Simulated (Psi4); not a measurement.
# CuF (fluorocopper) at PBE0/def2-TZVPP

Aim: the vertical ionisation energy of CuF (fluorocopper) at PBE0/def2-TZVPP, from 2 runs. 

Program for the calculation: Psi4 1.11.

5 further runs of the same task are left out: 5 that didn't finish.

**Experimental background.**

From NIST CCCBDB, for the gas: dipole moment 5.77 D.

The runs below are set against these values where they give the same quantity.

## Step 1: The structure to begin with

The species is CuF (2 atoms), meant as a singlet with charge 0. SMILES: `[F][Cu]`. The shape is that of a PBE0-D4/def2-TZVP optimisation.

Bond lengths: F1–Cu2 1.765 Å.

## Step 2: The energy at PBE0/def2-TZVPP

cuf.json reads:

```json
{
 "schema_name": "qcschema_input",
 "schema_version": 1,
 "molecule": {
  "schema_name": "qcschema_molecule",
  "schema_version": 2,
  "symbols": ["F", "Cu"],
  "geometry": [1.41920322, -0.50822294, 0.71257793, -1.41920322, 0.50822294, -0.71257793],
  "molecular_charge": 0,
  "molecular_multiplicity": 1,
  "fix_symmetry": "c1"
 },
 "driver": "energy",
 "model": {
  "method": "pbe0",
  "basis": "def2-TZVPP"
 },
 "keywords": {
  "puream": true,
  "e_convergence": 1e-09,
  "d_convergence": 1e-08,
  "scf_type": "pk",
  "dft_radial_points": 99,
  "dft_spherical_points": 590,
  "scf_properties": ["LOWDIN_CHARGES", "QUADRUPOLE", "DIPOLE"]
 }
}
```

Command:

```sh
$ psi4 --qcschema cuf.json -n 1 --memory 2200MB
```

stdout:

```text
[...]
  Running in c1 symmetry.
[...]
  Nuclear repulsion =   78.265944841849048
[...]
  Multiplicity = 1
[...]
  Nalpha       = 19
  Nbeta        = 19
[...]
    Number of basis functions: 95
[...]
   @RKS iter   1: -1737.21639329566369    1.37455e-01   4.42087e-02 DIIS/ADIIS
[...]
   @RKS iter  13: -1740.06502739817006   -4.09273e-12   3.03526e-09 DIIS
[...]
    Orbital Energies [Eh]
    ---------------------
    Doubly Occupied:
       1A   -323.348048     2A    -38.940661     3A    -34.108375
       4A    -34.108375     5A    -34.107201     6A    -24.656874
       7A     -4.366753     8A     -2.847932     9A     -2.844380
      10A     -2.844380    11A     -1.076875    12A     -0.394419
      13A     -0.360265    14A     -0.360265    15A     -0.313589
      16A     -0.313589    17A     -0.285867    18A     -0.285867
      19A     -0.273670
[...]
  @RKS Final Energy: -1740.06502739817006
   => Energetics <=
    Nuclear Repulsion Energy =             78.2659448418490484
    One-Electron Energy =               -2583.9581088407303469
    Two-Electron Energy =                 824.0798295325911340
    DFT Exchange-Correlation Energy =     -58.4526929318800370
    Empirical Dispersion Energy =           0.0000000000000000
    VV10 Nonlocal Energy =                  0.0000000000000000
    Total Energy =                      -1740.0650273981700593
[...]
 Multipole Moments:
 ------------------------------------------------------------------------------------
     Multipole            Electronic (a.u.)      Nuclear  (a.u.)        Total (a.u.)
 ------------------------------------------------------------------------------------
 L = 1.  Multiply by 2.5417464519 to convert [e a0] to [Debye]
 Dipole X            :          0.0000000            0.0000000            0.0000000
 Dipole Y            :          0.0000000            0.0000000            0.0000000
 Dipole Z            :         -2.6993100            0.6273555           -2.0719545
 Magnitude           :                                                    2.0719545
 L = 2.  Multiply by 1.3450342976 to convert [e a0^2] to [Debye ang]
 Quadrupole XX       :        -12.5913047            0.0000000          -12.5913047
 Quadrupole XY       :         -0.0000000            0.0000000           -0.0000000
[...]
```

The result, in JSON:

```text
{
 "driver": "energy",
 "model": {
  "method": "pbe0",
  "basis": "def2-TZVPP"
 },
 "success": true,
 "return_result": -1740.06502739817,
 "properties": {
  "calcinfo_nbasis": 95,
  "calcinfo_nmo": 95,
  "calcinfo_nalpha": 19,
  "calcinfo_nbeta": 19,
  "calcinfo_natom": 2,
  "nuclear_repulsion_energy": 78.26594484184905,
  "return_energy": -1740.06502739817,
  "scf_one_electron_energy": -2583.9581088407303,
  "scf_two_electron_energy": 824.0798295325911,
  "scf_xc_energy": -58.45269293188004,
  "scf_dipole_moment": [1.1693631111499708e-13, 7.202297943567715e-14, -2.0719544906678866],
  "scf_total_energy": -1740.06502739817,
  "scf_iterations": 13
 }
}
```

It took 15 s on 1 thread of Intel Xeon at 2.50GHz (Skylake/Cascade Lake), shared host; peak memory 0.64 GiB.

## Step 3: The doublet cation: energy and gradient at UPBE0/def2-TZVPP

calc.dat reads:

```
memory 2200 mb

molecule {
  1 2
  F      0.751010    -0.268940     0.377080
  Cu    -0.751010     0.268940    -0.377080
  symmetry c1
}

set {
  reference uks
  puream true
  e_convergence 1e-09
  d_convergence 1e-08
  scf_type pk
  dft_radial_points 99
  dft_spherical_points 590
  maxiter 100
}

gradient("pbe0/def2-TZVPP")
print_variables()
```

Command:

```sh
$ psi4 -n 1 calc.dat calc.out
```

calc.out:

```text
[...]
  Running in c1 symmetry.
[...]
  Nuclear repulsion =   78.265944935116750
[...]
  Multiplicity = 2
[...]
  Nalpha       = 19
  Nbeta        = 18
[...]
    Number of basis functions: 95
[...]
   @UKS iter   1: -1736.68121082941798    6.72638e-01   4.46518e-02 ADIIS/DIIS
[...]
   @UKS iter  18: -1739.68404648795240   -7.50333e-12   6.72033e-09 DIIS
[...]
   @S^2 Observed:                7.543649473E-01
[...]
    Orbital Energies [Eh]
    ---------------------
    Alpha Occupied:
       1A   -323.783229     2A    -39.386541     3A    -34.568830
       4A    -34.543932     5A    -34.543932     6A    -25.007588
       7A     -4.817981     8A     -3.329393     9A     -3.279845
      10A     -3.279845    11A     -1.424640    12A     -0.815108
      13A     -0.762181    14A     -0.762181    15A     -0.734971
      16A     -0.734971    17A     -0.691824    18A     -0.646670
      19A     -0.646670
    Alpha Virtual:
      20A     -0.396346    21A     -0.221160    22A     -0.221160
      23A     -0.140134    24A     -0.081974    25A     -0.023716
[...]
  @UKS Final Energy: -1739.68404648795240
   => Energetics <=
    Nuclear Repulsion Energy =             78.2659449351167495
    One-Electron Energy =               -2568.6926497487220331
    Two-Electron Energy =                 808.9220820144879553
    DFT Exchange-Correlation Energy =     -58.1794236888349872
    Empirical Dispersion Energy =           0.0000000000000000
    VV10 Nonlocal Energy =                  0.0000000000000000
    Total Energy =                      -1739.6840464879524006
[...]
 Multipole Moments:
 ------------------------------------------------------------------------------------
     Multipole            Electronic (a.u.)      Nuclear  (a.u.)        Total (a.u.)
 ------------------------------------------------------------------------------------
 L = 1.  Multiply by 2.5417464519 to convert [e a0] to [Debye]
 Dipole X            :         -0.0000001           -0.0000000           -0.0000001
 Dipole Y            :         -0.0000000            0.0000000           -0.0000000
 Dipole Z            :         -2.5685977            0.6273555           -1.9412422
 Magnitude           :                                                    1.9412422
[...]
  -Total Gradient:
     Atom            X                  Y                   Z
    ------   -----------------  -----------------  -----------------
       1        0.000000003835     0.000000000201     0.029435125700
       2       -0.000000003836    -0.000000000201    -0.029438554325
[...]
```

Run time: 42 s. Hardware: 1 thread of Intel Xeon at 2.50GHz (Skylake/Cascade Lake), shared host; peak memory 0.65 GiB.

## Step 4: What came out

At PBE0/def2-TZVPP:

| quantity | value |
| --- | --- |
| singlet CuF: total energy | -1740.06503 Eh |
| singlet CuF: dipole moment | 5.27 D |
| singlet CuF: HOMO energy | -7.45 eV |
| singlet CuF: LUMO energy | -2.96 eV |
| singlet CuF: HOMO–LUMO gap | 4.49 eV |
| doublet cation: total energy | -1739.68405 Eh |
| doublet cation: HOMO energy (highest over α and β) | -17.27 eV |
| doublet cation: LUMO energy (lowest over α and β) | -13.49 eV |
| doublet cation: ⟨S²⟩ | 0.754 |
| doublet cation: largest force on an atom | 1.514 eV/Å |
| vertical ionisation energy (to the doublet cation) | 10.367 eV |

What this shows: The vertical ionisation energy comes to 10.37 eV (239 kcal/mol). The negative HOMO energy of the first species, 7.45 eV, lies 2.92 eV below that difference. At PBE0/def2-TZVPP: The measured dipole moment is 5.77 D (NIST CCCBDB); the computed value is 0.50 D (9 %) too low.
